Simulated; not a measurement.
# HfZr2Te6: further runs on a relaxed guess

The task, for HfZr2Te6: compute bands, density of states and charges and see how the gap depends on the functional.

Program: an electronic-structure code. Level of theory: DFT PBE, scalar-relativistic, plane waves, PAW, unless a step names another level. These are calculated values, not measurements.

## Step 1: The starting structure

It takes space group P-3m1 (No. 164, trigonal). Conventional cell: a = 3.971 Å, b = 3.971 Å, c = 21.361 Å, α = 90.00°, β = 90.00°, γ = 120.00°. Zr (site symmetry 3m) has 6 Te at 2.92 Å as nearest neighbours. Around Hf (site symmetry -3m) lie 6 Te at 2.90 Å. Around Te (site symmetry 3m) lie 3 Zr at 2.92 Å. Te (site symmetry 3m) has 3 Hf at 2.90 Å as nearest neighbours.

Structure file:

```
Zr Hf Te
1.0
     3.97148    0.00000    0.00000
    -1.98574    3.43940    0.00000
     0.00000    0.00000   21.36062
Zr Hf Te
2 1 6
Direct
  0.00000 0.00000 0.83460
  0.00000 0.00000 0.16540
  0.00000 0.00000 0.50000
  0.33333 0.66667 0.91892
  0.33333 0.66667 0.24981
  0.33333 0.66667 0.58311
  0.66667 0.33333 0.08108
  0.66667 0.33333 0.41689
  0.66667 0.33333 0.75019
```

It is the end of an earlier relaxation with the same method, from a generated guess; it needn't be the stable form of this composition. At a tolerance of 0.05 Å it has space group P-3m1 (No. 164); it has 32.42 Å³/atom, an uncorrected energy of -0.87 eV/atom over the elements.

## Step 2: Static run: bands, density of states and charges

File input.yaml:

```yaml
crystal:
  lattice:
    - [3.9714759408, 0.0, 0.0]
    - [-1.9857379704, 3.4393990553, 0.0]
    - [0.0, 0.0, 21.3606188334]
  atoms:
    - { symbol: Zr, position: [0.0, 0.0, 0.8345985922] }
    - { symbol: Zr, position: [0.0, 0.0, 0.1654014078] }
    - { symbol: Hf, position: [0.0, 0.0, 0.5] }
    - { symbol: Te, position: [0.3333333333, 0.6666666667, 0.9189233979] }
    - { symbol: Te, position: [0.3333333333, 0.6666666667, 0.2498087031] }
    - { symbol: Te, position: [0.3333333333, 0.6666666667, 0.5831101661] }
    - { symbol: Te, position: [0.6666666667, 0.3333333333, 0.0810766021] }
    - { symbol: Te, position: [0.6666666667, 0.3333333333, 0.4168898339] }
    - { symbol: Te, position: [0.6666666667, 0.3333333333, 0.7501912969] }
basis:
  ecutwfc: 420
kpoints:
  mp_grid: { grid: [12, 12, 2] }
  band_path:
    path:
      - [[0.0, 0.0, 0.0], [0.5, 0.0, 0.0], [0.33333333, 0.33333333, 0.0], [0.0, 0.0, 0.0], [0.0, 0.0, 0.5], [0.5, 0.0, 0.5], [0.33333333, 0.33333333, 0.5], [0.0, 0.0, 0.5]]
      - [[0.5, 0.0, 0.5], [0.5, 0.0, 0.0]]
      - [[0.33333333, 0.33333333, 0.5], [0.33333333, 0.33333333, 0.0]]
    npoints: 14
hamiltonian:
  xc: pbe
scf:
  occupations: { method: gaussian, width: 0.1 }
  n_extra_bands: 22
output:
  forces: true
  stress: true
  eigenvalues: true
  populations: true
  dos: { projected: true, de: 0.02, nscf_kmesh: { grid: [15, 15, 3] } }
  bader: true
  write_density: true
  write_potential: true
  elf: true
  volumetric_format: npy
```

Run with:

```bash
$ dft run input.yaml --threads 1 --pin off --max-ram 2560MiB --backend cpu --events-out ev --progress --plain --runs-dir out
```

The log of the run:

```text
Warning: RAYON_NUM_THREADS=1 ignored (pool sized by the plan → 1); use --threads N
scf.n_extra_bands = 22 over 73 filled bands (N_el = 146.0): the run solves 95 bands
Engine: dft, x86_64-unknown-linux-gnu
Pseudopotentials: kind: paw
Pseudopotential: Zr, paw, valence charge 12, recommended cutoff 420 eV (normal), Zr.paw
Pseudopotential: Hf, paw, valence charge 26, recommended cutoff 420 eV (normal), Hf.paw
Pseudopotential: Te, paw, valence charge 16, recommended cutoff 420 eV (normal), Te.paw
Functional definition: PBE
  parameter kappa = 0.804
  parameter beta = 0.06672455060314922
  exchange = pbe_x(kappa = kappa, mu = beta*pi^2/3)
  correlation = pbe_c(beta = beta)
Crystal: 9 atoms, lattice volume = 291.775 Å³
Basis set: ecut = 420 eV, 5747 PW (Γ), exchange–correlation on 54×54×288 points (8 copies of the dense FFT grid, shifted against one another)
Bands: 95, of which v1, the nominal top of the filled ones, is band 73 counted from 1 (72 counted from 0)
Symmetry: 12 space group operations
Space group: P-3m1 (ITA 164), of the structure as read, at distance tolerance 6.6e-5 Å
k-points: 38 of 288
Non-local potential: Zr, projectors of the file, l = 0: 3, l = 1: 2, l = 2: 2, l = 3: 2
Non-local potential: Hf, projectors of the file, l = 0: 3, l = 1: 2, l = 2: 2, l = 3: 3
Non-local potential: Te, projectors of the file, l = 0: 2, l = 1: 2, l = 2: 2, l = 3: 2
PAW form: soft (Blöchl's): semilocal exchange-correlation on the pseudo side does not see the compensation charge
PAW one-centre angular grid: Zr, 590 points (default); XC on 64 Gauss nodes
PAW one-centre angular grid: Hf, 590 points (default); XC on 64 Gauss nodes
PAW one-centre angular grid: Te, 590 points (default); XC on 64 Gauss nodes
Initial density: superposition of atomic densities (neutral atoms: chi_scale 0, normalization atom), corrected by the library's trained network
Initial wavefunctions: pseudopotential atomic-orbital guess
Functional: x = pbe(κ = 0.804, μ = 0.2195149727645171), c = pbe(β = 0.06672455060314922)
SCF iter   1: F=—  HF=-65976.621510 eV  |F-HF|=—  |Δ(HF+E_count)|=         —  Δρ=1.45e-3  dr2=8.85e-3  ethr=1.77e-3  ⟨swp⟩=6.0  Hψ=13518  notcnv=0  defer=74
preconditioner: auto → LDOS  [metal: Δε(μ)=0.027 eV  Ē_g=9.850 eV  σ=0.100 eV  W_gap=0.15  n_scr=82 (ndim 8)  ℏωp=17.1 eV  f_vac=0.070  D(μ)=2.71/eV (n_scr^D=8)  β→1.0]
SCF iter   2: F=—  HF=-65976.624987 eV  |F-HF|=—  |Δ(HF+E_count)|=   3.48e-3  Δρ=7.39e-4  dr2=8.57e-3  ethr=6.06e-6  ⟨swp⟩=2.1  Hψ=6933  notcnv=0  defer=109
SCF iter   3: F=—  HF=-65976.623896 eV  |F-HF|=—  |Δ(HF+E_count)|=   1.09e-3  Δρ=3.50e-4  dr2=1.60e-3  ethr=5.87e-6  ⟨swp⟩=3.0  Hψ=5944  notcnv=0  defer=109
SCF iter   4: F=—  HF=-65976.623694 eV  |F-HF|=—  |Δ(HF+E_count)|=   2.02e-4  Δρ=8.38e-5  dr2=9.77e-5  ethr=1.10e-6  ⟨swp⟩=2.0  Hψ=3783  notcnv=0  defer=109
SCF iter   5: F=—  HF=-65976.623798 eV  |F-HF|=—  |Δ(HF+E_count)|=   1.04e-4  Δρ=2.40e-5  dr2=8.29e-6  ethr=6.69e-8  ⟨swp⟩=2.0  Hψ=3759  notcnv=0  defer=109
SCF iter   6: F=—  HF=-65976.623797 eV  |F-HF|=—  |Δ(HF+E_count)|=   6.15e-7  Δρ=6.61e-6  dr2=3.02e-7  ethr=5.67e-9  ⟨swp⟩=2.0  Hψ=3793  notcnv=0  defer=109
SCF iter   7: F=-65976.623797 eV  HF=-65976.623797 eV  |F-HF|=1.50e-9  |Δ(HF+E_count)|=   5.21e-8  Δρ=1.81e-6  dr2=9.67e-9  ethr=6.85e-11  ⟨swp⟩=15.6  Hψ=25446  notcnv=0
SCF 1 converged in 7 iterations: F = -65976.623797 eV  dr2 = 9.67e-9
NSCF: frozen V_eff on 129 k-points
NSCF: frozen V_eff on 73 k-points
SCF converged after 7 iterations
Free energy (F): -65976.623797 eV
Harris-Foulkes:  -65976.623797 eV  (|F-HF|=1.50e-9)
Internal energy: -65976.610331 eV  (E = F + TS)
E sigma→0 (E₀):  -65976.617064 eV
Entropy (-TS):   -0.013466 eV (-1.496 meV/atom)
Fermi energy:    9.278072 eV
--- Per-component energies (eV) ---
  E_band       = -2066.372950
  E_kinetic    = 2165.175862
  E_local      = -20962.588375  (includes V_loc(G=0)·N_el)
  E_nonlocal   = -2946.176365
  E_hartree    = 10982.220430
  E_xc         = -1367.365271
  E_vxc        = -1270.566151  (∫ρ·V_xc dr)
  E_paw        = -40809.545116  (= ΣΔE_a)
  E_vpaw       = -1016.655391  (= ΣTr[D̂ρ^β])
  E_aug_tail   = -0.001128  (compensation charges beyond the density's cutoff)
  E_ewald      = -13038.330368
  E_smearing   = -0.013466  (= −TS)
  E_closure    = 0.000000  (closes the sum)
  Σ components = -65976.623797   (vs F -65976.623797, Δ=0.00e0)
--- Forces (eV/Å), atoms counted from 1 ---
  atom   1  Zr    -0.00000000     0.00000000     0.00000748
  atom   2  Zr    -0.00000000    -0.00000000    -0.00000748
  atom   3  Hf    -0.00000000     0.00000000     0.00000000
  atom   4  Te    -0.00000000     0.00000000     0.00031332
  atom   5  Te    -0.00000000     0.00000000     0.00043287
  atom   6  Te    -0.00000000     0.00000000    -0.00397450
  atom   7  Te    -0.00000000    -0.00000000    -0.00031332
  atom   8  Te     0.00000000    -0.00000000     0.00397450
  atom   9  Te     0.00000000    -0.00000000    -0.00043287
  max |Σ_I F_I| component: 2.46e-18 eV/Å
--- Stress (GPa, compression-positive) ---
       -0.001577      -0.000000      -0.000000
       -0.000000      -0.001577       0.000000
       -0.000000      -0.000000      -0.013883
  P = ⅓ Tr σ = -0.0057 GPa (-0.057 kbar)
--- Band table (eV; the first three rows and the last of 38) ---
  k-point 0: bands = ["-53.6656", "-40.3540", "-40.3539", "-27.0880", "-27.0880", "-27.0846", "-27.0846", "-27.0687", "-27.0687", "-27.0680", "-27.0680", "-27.0598", "-27.0592", "-27.0252", "-27.0252", "-27.0248", "-27.0248", "-27.0138", "-27.0138", "-27.0138", "-27.0138", "-27.0070", "-27.0070", "-27.0068", "-27.0068", "-26.9973", "-26.9968", "-26.9946", "-26.9946", "-26.9946", "-26.9946", "-26.9838", "-26.9838", "-22.2695", "-22.2674", "-22.2674", "-18.3599", "-18.3599", "-18.3260", "-18.3260", "-18.3260", "-18.3260", "-3.6612", "-3.6387", "-3.6373", "-3.6245", "-3.6245", "-3.6189", "-3.6189", "-2.6726", "-2.3767", "-2.2765", "-1.6926", "-1.6219", "-1.4080", "4.5292", "5.1329", "5.3677", "7.2417", "7.2417", "7.3267", "7.3267", "7.3447", "7.3447", "7.5621", "7.5811", "9.0339", "9.5865", "9.5865", "9.6597", "9.6597", "9.7521", "9.7521", "9.9547", "10.0027", "10.0027", "10.0082", "10.0082", "10.2099", "10.2099", "10.4605", "10.5077", "12.9406", "12.9406", "13.1178", "13.1178", "13.3872", "13.3872", "13.6985", "13.8311", "14.0041", "14.0904", "14.8695", "15.0434", "16.6733"]
  k-point 1: bands = ["-53.6656", "-40.3540", "-40.3540", "-27.0880", "-27.0880", "-27.0846", "-27.0846", "-27.0687", "-27.0687", "-27.0680", "-27.0680", "-27.0598", "-27.0592", "-27.0252", "-27.0252", "-27.0248", "-27.0248", "-27.0138", "-27.0138", "-27.0138", "-27.0138", "-27.0070", "-27.0070", "-27.0068", "-27.0068", "-26.9973", "-26.9968", "-26.9946", "-26.9946", "-26.9946", "-26.9946", "-26.9838", "-26.9838", "-22.2695", "-22.2674", "-22.2674", "-18.3599", "-18.3599", "-18.3260", "-18.3260", "-18.3260", "-18.3260", "-3.6612", "-3.6387", "-3.6373", "-3.6245", "-3.6245", "-3.6189", "-3.6189", "-2.6709", "-2.3973", "-2.2478", "-1.7596", "-1.5283", "-1.4446", "4.6118", "4.8711", "5.6245", "7.0559", "7.2419", "7.2419", "7.3251", "7.3251", "7.3461", "7.3461", "8.4271", "8.5048", "9.5764", "9.5764", "9.6840", "9.6840", "9.7377", "9.7377", "10.0026", "10.0026", "10.0083", "10.0083", "10.1899", "10.2099", "10.2099", "10.2908", "10.5534", "12.9620", "12.9620", "13.0839", "13.0839", "13.4003", "13.4003", "13.8295", "13.8541", "14.0441", "14.1214", "14.2801", "15.4536", "16.6730"]
  k-point 2: bands = ["-53.6655", "-40.3536", "-40.3536", "-27.0878", "-27.0877", "-27.0849", "-27.0844", "-27.0689", "-27.0688", "-27.0680", "-27.0679", "-27.0596", "-27.0590", "-27.0252", "-27.0250", "-27.0247", "-27.0245", "-27.0138", "-27.0138", "-27.0135", "-27.0135", "-27.0071", "-27.0070", "-27.0069", "-27.0067", "-26.9971", "-26.9966", "-26.9947", "-26.9947", "-26.9946", "-26.9946", "-26.9836", "-26.9836", "-22.2721", "-22.2684", "-22.2681", "-18.3579", "-18.3579", "-18.3331", "-18.3331", "-18.3275", "-18.3275", "-3.6605", "-3.6393", "-3.6364", "-3.6250", "-3.6244", "-3.6202", "-3.6188", "-2.6014", "-2.3119", "-2.2132", "-1.6660", "-1.5951", "-1.3886", "4.6179", "5.2047", "5.4349", "6.9035", "6.9446", "7.1079", "7.2618", "7.3445", "7.3703", "7.8706", "7.9086", "8.8087", "8.9069", "8.9582", "9.0887", "9.2052", "9.2818", "9.3252", "9.9421", "10.0875", "10.1945", "10.3989", "10.4000", "10.4230", "10.5710", "10.7922", "10.8918", "12.5951", "12.6861", "12.8757", "12.9389", "13.0150", "13.3310", "14.1103", "14.4025", "14.5018", "14.5609", "15.2066", "15.3937", "16.2678"]
  k-point 37: bands = ["-53.6640", "-40.3477", "-40.3477", "-27.0873", "-27.0839", "-27.0839", "-27.0826", "-27.0694", "-27.0694", "-27.0685", "-27.0679", "-27.0567", "-27.0567", "-27.0233", "-27.0228", "-27.0226", "-27.0226", "-27.0114", "-27.0114", "-27.0112", "-27.0112", "-27.0077", "-27.0077", "-27.0072", "-27.0063", "-26.9959", "-26.9959", "-26.9946", "-26.9946", "-26.9939", "-26.9939", "-26.9811", "-26.9811", "-22.3148", "-22.3148", "-22.2465", "-18.3983", "-18.3983", "-18.3983", "-18.3983", "-18.3271", "-18.3271", "-3.6511", "-3.6489", "-3.6262", "-3.6262", "-3.6254", "-3.6254", "-3.6189", "-1.1551", "-1.1551", "-1.0290", "-1.0290", "-1.0182", "-1.0182", "5.0647", "5.6014", "5.6157", "5.6157", "5.7664", "5.7850", "5.7850", "5.8392", "5.8392", "6.6508", "6.9686", "7.0488", "7.0488", "7.0981", "7.1058", "7.1058", "7.2810", "7.2810", "10.7902", "10.7937", "10.8219", "10.8824", "10.8824", "11.1704", "11.1704", "11.3736", "11.3736", "12.6054", "12.6054", "12.7921", "12.7921", "13.3404", "13.3404", "13.6560", "13.9911", "15.3798", "15.3798", "15.6078", "15.6296", "16.3544"]
--- Löwdin populations: 9 sites ---
  site symbol       q [e]
     0     Zr     11.5481
     1     Zr     11.5481
     2     Hf     25.5623
     3     Te     16.1514
     4     Te     16.1591
     5     Te     16.1313
     6     Te     16.1514
     7     Te     16.1313
     8     Te     16.1591
  spilling = 0.003137 (of n_electrons = 146.000000)
--- Bader charges: 9 sites ---
  site symbol  charge [e]  shift [e]
     0     Zr      1.6206     0.0001
     1     Zr      1.6206     0.0001
     2     Hf      1.6885     0.0003
     3     Te     -0.8105     0.0001
     4     Te     -0.8156     0.0000
     5     Te     -0.8387     0.0001
     6     Te     -0.8105     0.0001
     7     Te     -0.8387     0.0001
     8     Te     -0.8156     0.0000
  estimated error of the sums over rays = 8.5e-4 e
```

Run time: 5.4 min. Hardware: 1 thread of Intel Xeon Platinum 8259CL at 2.50GHz (Skylake/Cascade Lake), shared host; peak memory 2 GiB.

By site:

| atom | Löwdin electrons | Bader charge (e) | Bader volume (Å³) |
| --- | --- | --- | --- |
| Zr1 | 11.55 | +1.62 | 15.8 |
| Zr2 | 11.55 | +1.62 | 15.8 |
| Hf3 | 25.56 | +1.69 | 15.7 |
| Te4 | 16.15 | -0.81 | 40.4 |
| Te5 | 16.16 | -0.82 | 41.2 |
| Te6 | 16.13 | -0.84 | 40.7 |
| Te7 | 16.15 | -0.81 | 40.4 |
| Te8 | 16.13 | -0.84 | 40.7 |
| Te9 | 16.16 | -0.82 | 41.2 |

The Löwdin counts miss 0.46 of the 146 electrons, which the atomic orbitals do not span, so they are no charges.

From bands.tsv, the levels nearest the Fermi level at the path's corners, in eV from the Fermi level:

| point | band 70 | band 71 | band 72 | band 73 | band 74 | band 75 | band 76 | band 77 |
| --- | --- | --- | --- | --- | --- | --- | --- | --- |
| Γ | 0.38 | 0.38 | 0.47 | 0.47 | 0.68 | 0.72 | 0.72 | 0.73 |
| M | -1.41 | -1.10 | -0.89 | -0.79 | -0.10 | -0.04 | 0.08 | 2.03 |
| K | -2.08 | -2.08 | -2.04 | -2.04 | 1.51 | 1.52 | 1.54 | 1.65 |
| Γ | 0.38 | 0.38 | 0.47 | 0.47 | 0.68 | 0.72 | 0.72 | 0.73 |
| A | 0.41 | 0.41 | 0.46 | 0.46 | 0.72 | 0.72 | 0.73 | 0.73 |
| L | -1.23 | -1.08 | -0.93 | -0.77 | -0.17 | 0.02 | 0.06 | 2.03 |
| H | -2.17 | -2.17 | -2.00 | -2.00 | 1.51 | 1.52 | 1.54 | 1.60 |
| A | 0.41 | 0.41 | 0.46 | 0.46 | 0.72 | 0.72 | 0.73 | 0.73 |
| L | -1.23 | -1.08 | -0.93 | -0.77 | -0.17 | 0.02 | 0.06 | 2.03 |
| M | -1.41 | -1.10 | -0.89 | -0.79 | -0.10 | -0.04 | 0.08 | 2.03 |
| H | -2.17 | -2.17 | -2.00 | -2.00 | 1.51 | 1.52 | 1.54 | 1.60 |
| K | -2.08 | -2.08 | -2.04 | -2.04 | 1.51 | 1.52 | 1.54 | 1.65 |

Counts of states by energy window (eV from the Fermi level), total and by projection:

| from | to | total | Zr 4d | Hf 5d | Te 5p |
| --- | --- | --- | --- | --- | --- |
| -5 | -4 | 3.33 | 0.29 | 0.27 | 2.13 |
| -4 | -3 | 8.09 | 0.96 | 0.42 | 5.98 |
| -3 | -2 | 11.92 | 2.20 | 1.21 | 7.96 |
| -2 | -1 | 9.57 | 1.44 | 0.50 | 7.20 |
| -1 | 0 | 3.04 | 0.50 | 0.16 | 2.28 |
| 0 | 1 | 5.01 | 2.58 | 1.13 | 1.04 |
| 1 | 2 | 7.21 | 3.92 | 1.31 | 1.70 |
| 2 | 3 | 6.80 | 3.17 | 2.10 | 1.00 |
| 3 | 4 | 8.80 | 2.91 | 1.28 | 2.96 |
| 4 | 5 | 4.42 | 0.59 | 0.64 | 1.06 |

The solved bands begin to run out at 5.5 eV, so nothing above is shown.

A further 110 or so states lie below the table's range.

Density in a lattice plane of the grid's cell (edges 3.97 and 21.36 Å, at 0.000 of the third edge), which holds Zr and Hf.

Ten even steps from '0' (0.01 e/Å³) to '9' (33.97 e/Å³):
```
000000
000000
100000
000000
000000
000000
000000
000000
000000
910001
000000
000000
000000
000000
000000
000000
100000
000000
000000
000000
```
Columns run along the first of these edges and rows up along the second, over one cell in 6 and 20 even steps from the bottom left corner. Atoms in the plane (fractional): Zr at (0.00, 0.83), Zr at (0.00, 0.17), Hf at (0.00, 0.50).

ELF in the same plane.

Ten even steps from ' ' (0.00) to '@' (0.77):
```
  ::##%%##::
  --%%##%%--
**@@..==..@@
@@++==##==++
..==%%##%%==
  ..++##++..
    ..::..  
..--%%%%%%--
..::##%%##::
@@@@..--..@@
..::##%%##::
..--%%%%%%--
    ..::..  
  ..++##++..
..==%%##%%==
@@++==##==++
**@@..==..@@
  --%%##%%--
  ::##%%##::
            
```
Columns run along the first of these edges and rows up along the second, over one cell in 6 and 20 even steps from the bottom left corner. Atoms in the plane (fractional): Zr at (0.00, 0.83), Zr at (0.00, 0.17), Hf at (0.00, 0.50).

Both are smooth fields of the valence electrons: close to the nuclei they are not physical.

Outside the cores ELF peaks at 0.80 beside Te, off the lines to its neighbours, 1.3 Å from Te.

(Continued in part 2 of 2.)
